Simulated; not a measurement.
# AsAu3: which structure is lowest, part 3 of 4

2 trial structures of AsAu3 are relaxed, then compared.

DFT PBE, scalar-relativistic, plane waves, PAW.

### Step 4. Variant: mp_grid.grid [9, 9, 12], xc revpbe

Input file input.yaml:

```yaml
crystal:
  lattice:
    - [5.9487723919, 0.0, 0.0]
    - [-2.9743861959, 5.1517880127, 0.0]
    - [0.0, 0.0, 4.793630516]
  atoms:
    - { symbol: As, position: [0.6666666667, 0.3333333333, 0.25] }
    - { symbol: As, position: [0.3333333333, 0.6666666667, 0.75] }
    - { symbol: Au, position: [0.3329781172, 0.1664890586, 0.75] }
    - { symbol: Au, position: [0.8335109414, 0.1664890586, 0.75] }
    - { symbol: Au, position: [0.8335109414, 0.6670218828, 0.75] }
    - { symbol: Au, position: [0.6670218828, 0.8335109414, 0.25] }
    - { symbol: Au, position: [0.1664890586, 0.8335109414, 0.25] }
    - { symbol: Au, position: [0.1664890586, 0.3329781172, 0.25] }
basis:
  ecutwfc: 420
kpoints:
  mp_grid: { grid: [9, 9, 12] }
hamiltonian:
  xc: revpbe
scf:
  occupations: { method: gaussian, width: 0.1 }
output:
  forces: true
  eigenvalues: true
  stress: true
```

Run with:

```
> dft run input.yaml --threads 1 --pin off --max-ram 2560MiB --backend cpu --events-out ev --progress --plain --runs-dir out
```

Log (excerpt; [...] marks lines left out):

```text
Warning: RAYON_NUM_THREADS=1 ignored (pool sized by the plan → 1); use --threads N
[...]
Pseudopotentials: kind: paw
Pseudopotential: As, paw, valence charge 15, recommended cutoff 420 eV (normal), As.paw
Pseudopotential: Au, paw, valence charge 19, recommended cutoff 420 eV (normal), Au.paw
Functional definition: revPBE
[...]
Crystal: 8 atoms, lattice volume = 146.910 Å³
[...]
  atom   5  Au    -0.00000000    -0.02400006     0.00000000
  atom   6  Au    -0.02078466    -0.01200003     0.00000000
  atom   7  Au     0.02078466    -0.01200003     0.00000000
  atom   8  Au     0.00000000     0.02400006     0.00000000
[...]
--- Stress (GPa, compression-positive) ---
        2.289576       0.000000       0.000000
        0.000000       2.289576       0.000000
        0.000000       0.000000       2.085033
  P = ⅓ Tr σ = 2.2214 GPa (22.214 kbar)
--- Band table (eV; the first three rows and the last of 84) ---
[...]
```

Wall time 17 s (1 thread of AMD EPYC 9B45 (Zen 5), shared host); peak memory 0.95 GiB.

| run | ending | energy change | pressure (GPa) | gap (eV) | force (eV/Å) | cycles | time |
| --- | --- | --- | --- | --- | --- | --- | --- |
| step 3 | converged | - | 0.0 | 0.00 | 0.00 | - | 40 s |
| variant | converged | not comparable | 2.2 | 0.00 | 0.02 | 7 | 17 s |

A change of functional puts the total energy on another scale; the pressure goes from 0.0 to 2.2 GPa and the largest force goes from 0.00 to 0.02 eV/Å. The k-point mesh changed too.

### Step 5. Candidate B: BiF3 (D0_3) type (Fm-3m, No. 225)

Symmetry: Fm-3m, No. 225, cubic system. The conventional cell has a = 6.815 Å, b = 6.815 Å, c = 6.815 Å, α = 90.00°, β = 90.00°, γ = 90.00°. Around As (site symmetry m-3m) lie 8 Au at 2.95 Å. Around Au (site symmetry m-3m) lie 8 Au at 2.95 Å. Au (site symmetry -43m) has 4 As at 2.95 Å and 4 Au at 2.95 Å as nearest neighbours.

```cif
data_structure
_symmetry_space_group_name_H-M 'Fm-3m'
_symmetry_Int_Tables_number 225
_cell_length_a 6.8145
_cell_length_b 6.8145
_cell_length_c 6.8145
_cell_angle_alpha 90.000
_cell_angle_beta 90.000
_cell_angle_gamma 90.000
_cell_volume 316.45
loop_
_atom_site_label
_atom_site_type_symbol
_atom_site_symmetry_multiplicity
_atom_site_Wyckoff_symbol
_atom_site_fract_x
_atom_site_fract_y
_atom_site_fract_z
_atom_site_occupancy
As1 As 4 a 0.00000 0.00000 0.00000 1
Au1 Au 4 b 0.50000 0.00000 0.00000 1
Au2 Au 8 c 0.25000 0.75000 0.75000 1
```

### Step 6. A first look at the start (candidate B)

Input file input.yaml:

```yaml
crystal:
  lattice:
    - [0.0, 3.4072564373, 3.4072564373]
    - [3.4072564373, 0.0, 3.4072564373]
    - [3.4072564373, 3.4072564373, 0.0]
  atoms:
    - { symbol: As, position: [0.0, 0.0, 0.0] }
    - { symbol: Au, position: [0.5, 0.5, 0.5] }
    - { symbol: Au, position: [0.25, 0.25, 0.25] }
    - { symbol: Au, position: [0.75, 0.75, 0.75] }
basis:
  ecutwfc: 420
kpoints:
  mp_grid: { grid: [4, 4, 4] }
hamiltonian:
  xc: pbe
scf:
  occupations: { method: gaussian, width: 0.1 }
  lower_state_search: "off"
output:
  forces: true
  stress: true
  eigenvalues: true
```

Run with:

```
> dft run input.yaml --threads 1 --pin off --max-ram 2560MiB --backend cpu --events-out ev --progress --plain --runs-dir out
```

Log (excerpt; [...] marks lines left out):

```text
[...]
SCF converged after 7 iterations
Free energy (F): -44302.952601 eV
[...]
E sigma→0 (E₀):  -44302.935333 eV
Entropy (-TS):   -0.034535 eV (-8.634 meV/atom)
Fermi energy:    15.694762 eV
[...]
--- Forces (eV/Å), atoms counted from 1 ---
  atom   1  As     0.00000000    -0.00000000     0.00000000
  atom   2  Au     0.00000000    -0.00000000    -0.00000000
  atom   3  Au    -0.00000000    -0.00000000    -0.00000000
  atom   4  Au     0.00000000    -0.00000000     0.00000000
[...]
--- Stress (GPa, compression-positive) ---
       -6.541123       0.000000       0.000000
        0.000000      -6.541123       0.000000
        0.000000      -0.000000      -6.541123
  P = ⅓ Tr σ = -6.5411 GPa (-65.411 kbar)
--- Band table (eV; the first three rows and the last of 8) ---
[...]
```

Run time: 0.7 s. Hardware: 1 thread of AMD EPYC 9B45 (Zen 5), shared host; peak memory 0.38 GiB.

Read-out: pressure -6.5 GPa, largest force 0.00 eV/Å, gap on this mesh none (metal). Stress or forces are large, so a loose relaxation on a coarse mesh comes first.

### Step 7. Coarse relaxation (candidate B)

input.yaml: that of step 6 with these lines changed.

```diff
@@ -23 +23,6 @@
   eigenvalues: true
+relax:
+  adjacent_minimum: "off"
+  f_tol: 0.04
+  max_steps: 70
+  cell: { stress_tol: 0.4 }
```

Run with:

```
> dft run input.yaml --threads 1 --pin off --max-ram 2560MiB --backend cpu --events-out ev --progress --plain --runs-dir out
```

Log:

```text
Warning: RAYON_NUM_THREADS=1 ignored (pool sized by the plan → 1); use --threads N
[... 9 set-up lines as earlier in the session ...]
Crystal: 4 atoms, lattice volume = 79.112 Å³
Basis set: ecut = 420 eV, 1471 PW (Γ), exchange–correlation on 72×72×72 points (8 copies of the dense FFT grid, shifted against one another)
Bands: 44, of which v1, the nominal top of the filled ones, is band 36 counted from 1 (35 counted from 0)
Symmetry: 48 space group operations
Space group: Fm-3m (ITA 225), of the structure as read, at distance tolerance 4.3e-5 Å
k-points: 8 of 64
[... 8 set-up lines as earlier in the session ...]
SCF iter   1: F=—  HF=-44302.952382 eV  |F-HF|=—  |Δ(HF+E_count)|=         —  Δρ=3.08e-3  dr2=1.12e-2  ethr=1.77e-3  ⟨swp⟩=5.9  Hψ=1177  notcnv=0  defer=4
preconditioner: auto → Resta (q_TF=auto, 2.686 Å⁻¹)  ε∞=9.0  [insulator: Δε(μ)=0.125 eV  Ē_g=9.121 eV  σ=0.100 eV  W_gap=0.62  n_scr=26 (ndim 8)  ℏωp=25.7 eV  f_vac=0.000  D(μ)=6.29/eV (n_scr^D=64)  ε∞_Penn≈9.0]
SCF iter   2: F=—  HF=-44302.952872 eV  |F-HF|=—  |Δ(HF+E_count)|=   4.90e-4  Δρ=1.54e-3  dr2=2.05e-3  ethr=1.56e-5  ⟨swp⟩=2.4  Hψ=521  notcnv=0  defer=4
SCF iter   3: F=—  HF=-44302.952621 eV  |F-HF|=—  |Δ(HF+E_count)|=   2.51e-4  Δρ=4.96e-4  dr2=2.13e-4  ethr=2.85e-6  ⟨swp⟩=2.4  Hψ=487  notcnv=0  defer=4
SCF iter   4: F=—  HF=-44302.952616 eV  |F-HF|=—  |Δ(HF+E_count)|=   5.47e-6  Δρ=1.29e-4  dr2=7.73e-6  ethr=2.96e-7  ⟨swp⟩=2.0  Hψ=483  notcnv=0  defer=4
SCF iter   5: F=—  HF=-44302.952600 eV  |F-HF|=—  |Δ(HF+E_count)|=   1.52e-5  Δρ=4.81e-5  dr2=1.23e-6  ethr=1.07e-8  ⟨swp⟩=2.0  Hψ=503  notcnv=0  defer=4
SCF iter   6: F=—  HF=-44302.952601 eV  |F-HF|=—  |Δ(HF+E_count)|=   3.24e-7  Δρ=1.30e-5  dr2=1.00e-7  ethr=1.39e-10  ⟨swp⟩=7.1  Hψ=1657  notcnv=0
SCF iter   7: F=-44302.952601 eV  HF=-44302.952601 eV  |F-HF|=1.91e-9  |Δ(HF+E_count)|=   3.26e-8  Δρ=3.55e-6  dr2=8.13e-9  ethr=1.39e-10  ⟨swp⟩=4.4  Hψ=1091  notcnv=0
SCF 1 converged in 7 iterations: F = -44302.952601 eV  dr2 = 8.13e-9
relax step   1: F+E_penalty+E_count = -44302.95260064 eV  Δ(F+E_penalty+E_count) = +0.000e0 eV  max|allowed force component| = 9.252e-18 eV/Å  Δτ_max = 0.0000 Å  P = -6.541 GPa  Ω = 79.112 Å³  (7 SCF iters, dr2 threshold 1.00e-7 eV, accepted)
Crystal: 4 atoms, lattice volume = 68.097 Å³
Basis set: ecut = 420 eV, 1363 PW (Γ), exchange–correlation on 72×72×72 points (8 copies of the dense FFT grid, shifted against one another)
[... 2 set-up lines as earlier in the session ...]
iter 1 solved again at ethr=4.26e-4 eV; its pass at ethr=3.10e-3 eV (dr2=3.06e-1 eV) is discarded
SCF iter   1: F=—  HF=-44302.966226 eV  |F-HF|=—  |Δ(HF+E_count)|=         —  Δρ=1.64e-2  dr2=3.13e-1  ethr=4.26e-4  ⟨swp⟩=1.6  Hψ=1540  notcnv=0
preconditioner: auto → Resta (q_TF=auto, 2.754 Å⁻¹)  ε∞=8.4  [insulator: Δε(μ)=0.221 eV  Ē_g=10.214 eV  σ=0.100 eV  W_gap=0.60  n_scr=26 (ndim 8)  ℏωp=27.7 eV  f_vac=0.000  D(μ)=3.64/eV (n_scr^D=26)  ε∞_Penn≈8.4]
SCF iter   2: F=—  HF=-44302.893364 eV  |F-HF|=—  |Δ(HF+E_count)|=   7.29e-2  Δρ=5.46e-3  dr2=2.85e-2  ethr=4.26e-4  ⟨swp⟩=2.5  Hψ=537  notcnv=0
SCF iter   3: F=—  HF=-44302.885577 eV  |F-HF|=—  |Δ(HF+E_count)|=   7.79e-3  Δρ=2.25e-3  dr2=3.05e-3  ethr=3.96e-5  ⟨swp⟩=1.8  Hψ=477  notcnv=0
SCF iter   4: F=—  HF=-44302.885087 eV  |F-HF|=—  |Δ(HF+E_count)|=   4.90e-4  Δρ=5.09e-4  dr2=8.07e-5  ethr=4.23e-6  ⟨swp⟩=2.0  Hψ=627  notcnv=0
SCF iter   5: F=—  HF=-44302.885072 eV  |F-HF|=—  |Δ(HF+E_count)|=   1.52e-5  Δρ=2.12e-4  dr2=1.32e-5  ethr=1.12e-7  ⟨swp⟩=2.0  Hψ=530  notcnv=0
SCF iter   6: F=—  HF=-44302.885078 eV  |F-HF|=—  |Δ(HF+E_count)|=   5.99e-6  Δρ=3.11e-5  dr2=6.45e-7  ethr=1.84e-8  ⟨swp⟩=2.2  Hψ=509  notcnv=0
SCF iter   7: F=-44302.885078 eV  HF=-44302.885078 eV  |F-HF|=2.38e-8  |Δ(HF+E_count)|=   6.35e-8  Δρ=5.99e-6  dr2=2.52e-8  ethr=5.56e-10  ⟨swp⟩=6.9  Hψ=1368  notcnv=0
SCF 2 converged in 7 iterations: F = -44302.885078 eV  dr2 = 2.52e-8
relax step   2: F+E_penalty+E_count = -44302.88507757 eV  Δ(F+E_penalty+E_count) = +6.752e-2 eV  max|allowed force component| = 1.665e-16 eV/Å  Δτ_max = 0.0000 Å  P = +11.634 GPa  Ω = 68.097 Å³  energy of the carried Pulay correction = +3.177e-3 eV  (7 SCF iters, dr2 threshold 4.00e-7 eV, rejected (line search))
Crystal: 4 atoms, lattice volume = 74.761 Å³
Basis set: ecut = 420 eV, 1459 PW (Γ), exchange–correlation on 72×72×72 points (8 copies of the dense FFT grid, shifted against one another)
iter 1 solved again at ethr=2.09e-4 eV; its pass at ethr=3.10e-3 eV (dr2=1.51e-1 eV) is discarded
SCF iter   1: F=—  HF=-44303.106057 eV  |F-HF|=—  |Δ(HF+E_count)|=         —  Δρ=1.03e-2  dr2=1.57e-1  ethr=2.09e-4  ⟨swp⟩=1.1  Hψ=1520  notcnv=0
preconditioner: auto → Kerker (q_TF=auto, 2.711 Å⁻¹)  [metal: Δε(μ)=0.041 eV  Ē_g=9.637 eV  σ=0.100 eV  W_gap=0.23  n_scr=26 (ndim 8)  ℏωp=26.5 eV  f_vac=0.000  D(μ)=7.44/eV (n_scr^D=112)]
SCF iter   2: F=—  HF=-44303.074128 eV  |F-HF|=—  |Δ(HF+E_count)|=   3.19e-2  Δρ=4.49e-3  dr2=2.94e-2  ethr=2.09e-4  ⟨swp⟩=1.6  Hψ=368  notcnv=0
SCF iter   3: F=—  HF=-44303.067275 eV  |F-HF|=—  |Δ(HF+E_count)|=   6.85e-3  Δρ=1.55e-3  dr2=1.92e-3  ethr=4.08e-5  ⟨swp⟩=2.5  Hψ=496  notcnv=0
SCF iter   4: F=—  HF=-44303.067009 eV  |F-HF|=—  |Δ(HF+E_count)|=   2.66e-4  Δρ=3.74e-4  dr2=8.56e-5  ethr=2.67e-6  ⟨swp⟩=2.1  Hψ=569  notcnv=0
SCF iter   5: F=—  HF=-44303.066976 eV  |F-HF|=—  |Δ(HF+E_count)|=   3.36e-5  Δρ=1.63e-4  dr2=1.34e-5  ethr=1.19e-7  ⟨swp⟩=2.1  Hψ=547  notcnv=0
SCF iter   6: F=—  HF=-44303.066980 eV  |F-HF|=—  |Δ(HF+E_count)|=   4.18e-6  Δρ=4.15e-5  dr2=9.65e-7  ethr=1.86e-8  ⟨swp⟩=2.1  Hψ=542  notcnv=0
SCF iter   7: F=—  HF=-44303.066974 eV  |F-HF|=—  |Δ(HF+E_count)|=   5.47e-6  Δρ=1.11e-5  dr2=9.96e-8  ethr=1.34e-9  ⟨swp⟩=2.0  Hψ=600  notcnv=0
SCF iter   8: F=—  HF=-44303.066974 eV  |F-HF|=—  |Δ(HF+E_count)|=   1.79e-8  Δρ=3.20e-6  dr2=5.11e-9  ethr=1.38e-10  ⟨swp⟩=2.0  Hψ=600  notcnv=0
SCF iter   9: F=-44303.066974 eV  HF=-44303.066974 eV  |F-HF|=4.58e-10  |Δ(HF+E_count)|=  1.75e-10  Δρ=9.12e-7  dr2=6.27e-10  ethr=3.56e-12  ⟨swp⟩=4.9  Hψ=1145  notcnv=0
SCF 3 converged in 9 iterations: F = -44303.066974 eV  dr2 = 6.27e-10
relax step   3: F+E_penalty+E_count = -44303.06697432 eV  Δ(F+E_penalty+E_count) = -1.144e-1 eV  max|allowed force component| = 1.469e-16 eV/Å  Δτ_max = 0.0000 Å  P = -1.455 GPa  Ω = 74.761 Å³  energy of the carried Pulay correction = +1.201e-3 eV  (9 SCF iters, accepted)
Crystal: 4 atoms, lattice volume = 73.802 Å³
iter 1 solved again at ethr=3.91e-6 eV; its pass at ethr=3.10e-3 eV (dr2=2.82e-3 eV) is discarded
SCF iter   1: F=—  HF=-44303.072433 eV  |F-HF|=—  |Δ(HF+E_count)|=         —  Δρ=1.41e-3  dr2=2.74e-3  ethr=3.91e-6  ⟨swp⟩=1.4  Hψ=1493  notcnv=0
preconditioner: auto → Kerker (q_TF=auto, 2.717 Å⁻¹)  [metal: Δε(μ)=0.074 eV  Ē_g=9.621 eV  σ=0.100 eV  W_gap=0.35  n_scr=26 (ndim 8)  ℏωp=26.6 eV  f_vac=0.000  D(μ)=5.41/eV (n_scr^D=58)]
SCF iter   2: F=—  HF=-44303.071869 eV  |F-HF|=—  |Δ(HF+E_count)|=   5.64e-4  Δρ=5.94e-4  dr2=4.95e-4  ethr=3.81e-6  ⟨swp⟩=1.2  Hψ=355  notcnv=0
SCF iter   3: F=—  HF=-44303.071755 eV  |F-HF|=—  |Δ(HF+E_count)|=   1.14e-4  Δρ=2.07e-4  dr2=3.91e-5  ethr=6.87e-7  ⟨swp⟩=2.5  Hψ=498  notcnv=0
SCF iter   4: F=—  HF=-44303.071764 eV  |F-HF|=—  |Δ(HF+E_count)|=   9.51e-6  Δρ=5.23e-5  dr2=1.42e-6  ethr=5.43e-8  ⟨swp⟩=2.0  Hψ=533  notcnv=0
SCF iter   5: F=-44303.071764 eV  HF=-44303.071763 eV  |F-HF|=3.34e-8  |Δ(HF+E_count)|=   8.89e-7  Δρ=2.27e-5  dr2=2.33e-7  ethr=5.56e-10  ⟨swp⟩=5.1  Hψ=1375  notcnv=0
SCF 4 converged in 5 iterations: F = -44303.071764 eV  dr2 = 2.33e-7
relax step   4: F+E_penalty+E_count = -44303.07176352 eV  Δ(F+E_penalty+E_count) = -4.789e-3 eV  max|allowed force component| = 1.295e-16 eV/Å  Δτ_max = 0.0000 Å  P = -0.033 GPa  Ω = 73.802 Å³  energy of the carried Pulay correction = +1.474e-3 eV  (5 SCF iters, dr2 threshold 4.00e-7 eV, accepted)
Basis set: ecut = 420 eV, 1459 PW (Γ), exchange–correlation on 64×64×64 points (8 copies of the dense FFT grid, shifted against one another)
[... 1 set-up line as earlier in the session ...]
iter 1 solved again at ethr=7.03e-9 eV; its pass at ethr=3.10e-3 eV (dr2=5.06e-6 eV) is discarded
SCF iter   1: F=—  HF=-44303.070349 eV  |F-HF|=—  |Δ(HF+E_count)|=         —  Δρ=1.37e-4  dr2=2.49e-6  ethr=7.03e-9  ⟨swp⟩=4.1  Hψ=2175  notcnv=0
preconditioner: auto → Kerker (q_TF=auto, 2.717 Å⁻¹)  [metal: Δε(μ)=0.074 eV  Ē_g=9.635 eV  σ=0.100 eV  W_gap=0.36  n_scr=26 (ndim 8)  ℏωp=26.6 eV  f_vac=0.000  D(μ)=5.54/eV (n_scr^D=58)]
SCF iter   2: F=—  HF=-44303.070353 eV  |F-HF|=—  |Δ(HF+E_count)|=   4.42e-6  Δρ=7.15e-5  dr2=7.00e-7  ethr=3.45e-9  ⟨swp⟩=3.0  Hψ=689  notcnv=0
SCF iter   3: F=—  HF=-44303.070354 eV  |F-HF|=—  |Δ(HF+E_count)|=   6.20e-7  Δρ=1.72e-5  dr2=6.83e-8  ethr=9.73e-10  ⟨swp⟩=2.2  Hψ=639  notcnv=0
SCF iter   4: F=—  HF=-44303.070354 eV  |F-HF|=—  |Δ(HF+E_count)|=   4.24e-8  Δρ=3.44e-6  dr2=7.30e-9  ethr=9.48e-11  ⟨swp⟩=2.0  Hψ=601  notcnv=0
SCF iter   5: F=-44303.070354 eV  HF=-44303.070354 eV  |F-HF|=1.24e-10  |Δ(HF+E_count)|=  2.76e-10  Δρ=1.79e-6  dr2=1.84e-9  ethr=3.56e-12  ⟨swp⟩=4.2  Hψ=1144  notcnv=0
SCF 5 converged in 5 iterations: F = -44303.070354 eV  dr2 = 1.84e-9
relax step   5: F+E_penalty+E_count = -44303.07035412 eV  Δ(F+E_penalty+E_count) = +1.409e-3 eV  max|allowed force component| = 1.480e-16 eV/Å  Δτ_max = 0.0000 Å  P = -0.031 GPa  Ω = 73.802 Å³  stress off target by 3.08e-2 GPa  SCF on the basis re-selected at this cell (its energy is not comparable with the rows above)  (5 SCF iters)
basis re-selected at this cell: Δ(F+E_penalty+E_count) = +1.409e-3 eV, ΔP = +0.002 GPa vs the last step (what re-selecting the basis moved, of the pressure what is left beyond the Pulay correction that the steps carried, after the strain that the cell walked since its last selection, with what the two solves' SCF thresholds leave and, on support functions, any second-order correction that the steps lacked; it is no measure of the basis error at this ecutwfc). The dense FFT grid was sized anew with the basis: this SCF ran on 32×32×32 points, the steps before it on 36×36×36, so part of this shift can come from that change (see relax.cell in the input reference). This SCF's stress stands 3.08e-2 GPa from its target on what of the cell is left free (relax.cell.stress_tol is 4.00e-1 GPa) and its largest allowed force component is 1.48e-16 eV/Å (relax.f_tol is 4.00e-2 eV/Å): within both
SCF converged after 5 iterations
Free energy (F): -44303.070354 eV
Harris-Foulkes:  -44303.070354 eV  (|F-HF|=1.24e-10)
Internal energy: -44303.042676 eV  (E = F + TS)
E sigma→0 (E₀):  -44303.056515 eV
Entropy (-TS):   -0.027678 eV (-6.920 meV/atom)
Fermi energy:    17.298221 eV
--- Per-component energies (eV) ---
  E_band       = -939.521577
  E_kinetic    = 1914.259218
  E_local      = -6959.325782  (includes V_loc(G=0)·N_el)
  E_nonlocal   = -447.988907
  E_hartree    = 3154.222940
  E_xc         = -761.882972
  E_vxc        = -903.014873  (∫ρ·V_xc dr)
  E_paw        = -30954.704239  (= ΣΔE_a)
  E_vpaw       = -851.902338  (= ΣTr[D̂ρ^β])
  E_aug_tail   = 0.004352  (compensation charges beyond the density's cutoff)
  E_ewald      = -10247.627286
  E_smearing   = -0.027678  (= −TS)
  E_closure    = -0.000000  (closes the sum)
  Σ components = -44303.070354   (vs F -44303.070354, Δ=0.00e0)
--- Forces (eV/Å), atoms counted from 1 ---
  atom   1  As     0.00000000    -0.00000000     0.00000000
  atom   2  Au     0.00000000    -0.00000000    -0.00000000
  atom   3  Au    -0.00000000    -0.00000000    -0.00000000
  atom   4  Au     0.00000000     0.00000000     0.00000000
  max |Σ_I F_I| component: 3.70e-17 eV/Å
--- Stress (GPa, compression-positive) ---
       -0.030766       0.000000       0.000000
        0.000000      -0.030766       0.000000
        0.000000       0.000000      -0.030766
  P = ⅓ Tr σ = -0.0308 GPa (-0.308 kbar)
--- Band table (eV; the first three rows and the last of 8) ---
  k-point 0: bands = ["-88.1788", "-88.1776", "-87.9576", "-39.6349", "-39.6349", "-39.6349", "-39.6283", "-39.6283", "-39.6283", "-39.4062", "-39.4062", "-39.4062", "-18.9686", "-18.9686", "-18.9686", "-18.9661", "-18.9661", "4.9721", "11.4287", "11.4287", "11.4287", "11.5125", "11.5125", "12.5015", "12.5015", "12.5015", "12.9846", "14.2879", "14.2879", "14.2879", "14.4489", "14.4489", "14.4709", "14.4709", "17.9797", "17.9797", "17.9797", "19.7096", "21.6661", "21.6661", "21.6661", "23.6302", "23.6302", "23.6302"]
  k-point 1: bands = ["-88.1786", "-88.1778", "-87.9577", "-39.6390", "-39.6371", "-39.6371", "-39.6274", "-39.6274", "-39.6224", "-39.4083", "-39.4049", "-39.4049", "-18.9687", "-18.9686", "-18.9686", "-18.9661", "-18.9661", "5.3853", "10.4949", "11.3078", "11.3078", "12.0115", "12.0115", "12.2510", "12.5339", "12.5339", "13.3969", "13.7094", "13.7094", "14.3707", "14.3707", "14.5674", "14.5674", "14.6024", "16.8932", "18.0137", "18.0137", "18.9630", "21.0759", "21.1043", "21.1043", "24.4705", "24.4705", "25.5924"]
  k-point 2: bands = ["-88.1782", "-88.1781", "-87.9578", "-39.6389", "-39.6389", "-39.6332", "-39.6270", "-39.6269", "-39.6269", "-39.4098", "-39.4036", "-39.4036", "-18.9688", "-18.9686", "-18.9686", "-18.9661", "-18.9661", "5.8915", "9.9041", "11.4526", "11.4526", "11.9452", "12.1032", "12.1032", "12.8569", "12.8569", "13.2035", "13.2035", "13.3337", "14.3086", "14.3086", "14.4497", "14.4497", "14.7829", "15.4493", "18.0437", "18.0437", "19.7361", "20.5634", "20.5634", "22.4061", "25.0219", "26.6466", "26.6466"]
  k-point 7: bands = ["-88.1781", "-88.1781", "-87.9578", "-39.6519", "-39.6372", "-39.6348", "-39.6348", "-39.6167", "-39.6167", "-39.4079", "-39.4079", "-39.4010", "-18.9687", "-18.9687", "-18.9686", "-18.9661", "-18.9660", "6.0571", "10.7550", "10.7550", "11.4533", "12.2012", "12.2780", "12.6236", "12.6236", "12.8236", "12.8236", "13.1919", "13.4925", "13.9786", "14.3175", "14.3175", "14.3717", "14.8856", "14.8856", "15.0576", "19.7466", "19.9899", "20.6227", "20.6227", "24.7112", "24.7112", "26.9464", "27.4181"]
--- Relaxed structure (4 steps of the walk, 3 accepted, 1 SCFs on fresh bases) ---
  F+E_penalty+E_count = -44303.07035412 eV   max|allowed force component| = 1.480e-16 eV/Å   (the final SCF, on the basis selected at the relaxed cell)
  cell:  # Å, volume = 73.8018 Å³
    - [2.2929169956131605e-34, 3.3292441637549484, 3.3292441637549484]
    - [3.3292441637549484, 3.821529443861547e-34, 3.3292441637549484]
    - [3.3292441637549484, 3.3292441637549484, 5.095372032895589e-35]
  atoms:
    - { symbol: As, position: [-2.1932629836189748e-35, 1.9577448108813665e-35, -3.974369164947135e-36] }
    - { symbol: Au, position: [0.5, 0.5, 0.5] }
    - { symbol: Au, position: [0.25, 0.25, 0.25] }
    - { symbol: Au, position: [0.7500000000000002, 0.7500000000000002, 0.7500000000000002] }
```

It took 3.3 s on 1 thread of AMD EPYC 9B45 (Zen 5), shared host; peak memory 0.4 GiB.

Step by step:

| step | energy from step 1 (eV/cell) | largest force component (eV/Å) | pressure (GPa) | volume (Å³) |
| --- | --- | --- | --- | --- |
| 1 | 0.0000 | 0.0000 | -6.54 | 79.11 |
| 2 | 0.0675 | 0.0000 | 11.63 | 68.10 |
| 3 | -0.1144 | 0.0000 | -1.46 | 74.76 |
| 4 | -0.1192 | 0.0000 | -0.03 | 73.80 |
| 5 | -0.1178 | 0.0000 | -0.03 | 73.80 |

Step 1 is the start. Step 5 repeats the geometry before it on a plane-wave basis chosen anew for that cell, so its energy need not be comparable with the rows above. Step 2 was tried and not accepted.

Lengths and angles in the start's conventional setting:

|  | before | after | change |
| --- | --- | --- | --- |
| a (Å) | 6.815 | 6.658 | -2.3 % |
| b (Å) | 6.815 | 6.658 | -2.3 % |
| c (Å) | 6.815 | 6.658 | -2.3 % |
| volume (Å³/atom) | 19.78 | 18.45 | -6.7 % |
| shortest distance (Å) | 2.951 | 2.883 | -2.3 % |
| space group (0.01 Å) | Fm-3m | Fm-3m | same |

The run keeps the 48 symmetry operations of the start, so it could not have lowered the symmetry.

(Continued in part 4 of 4.)
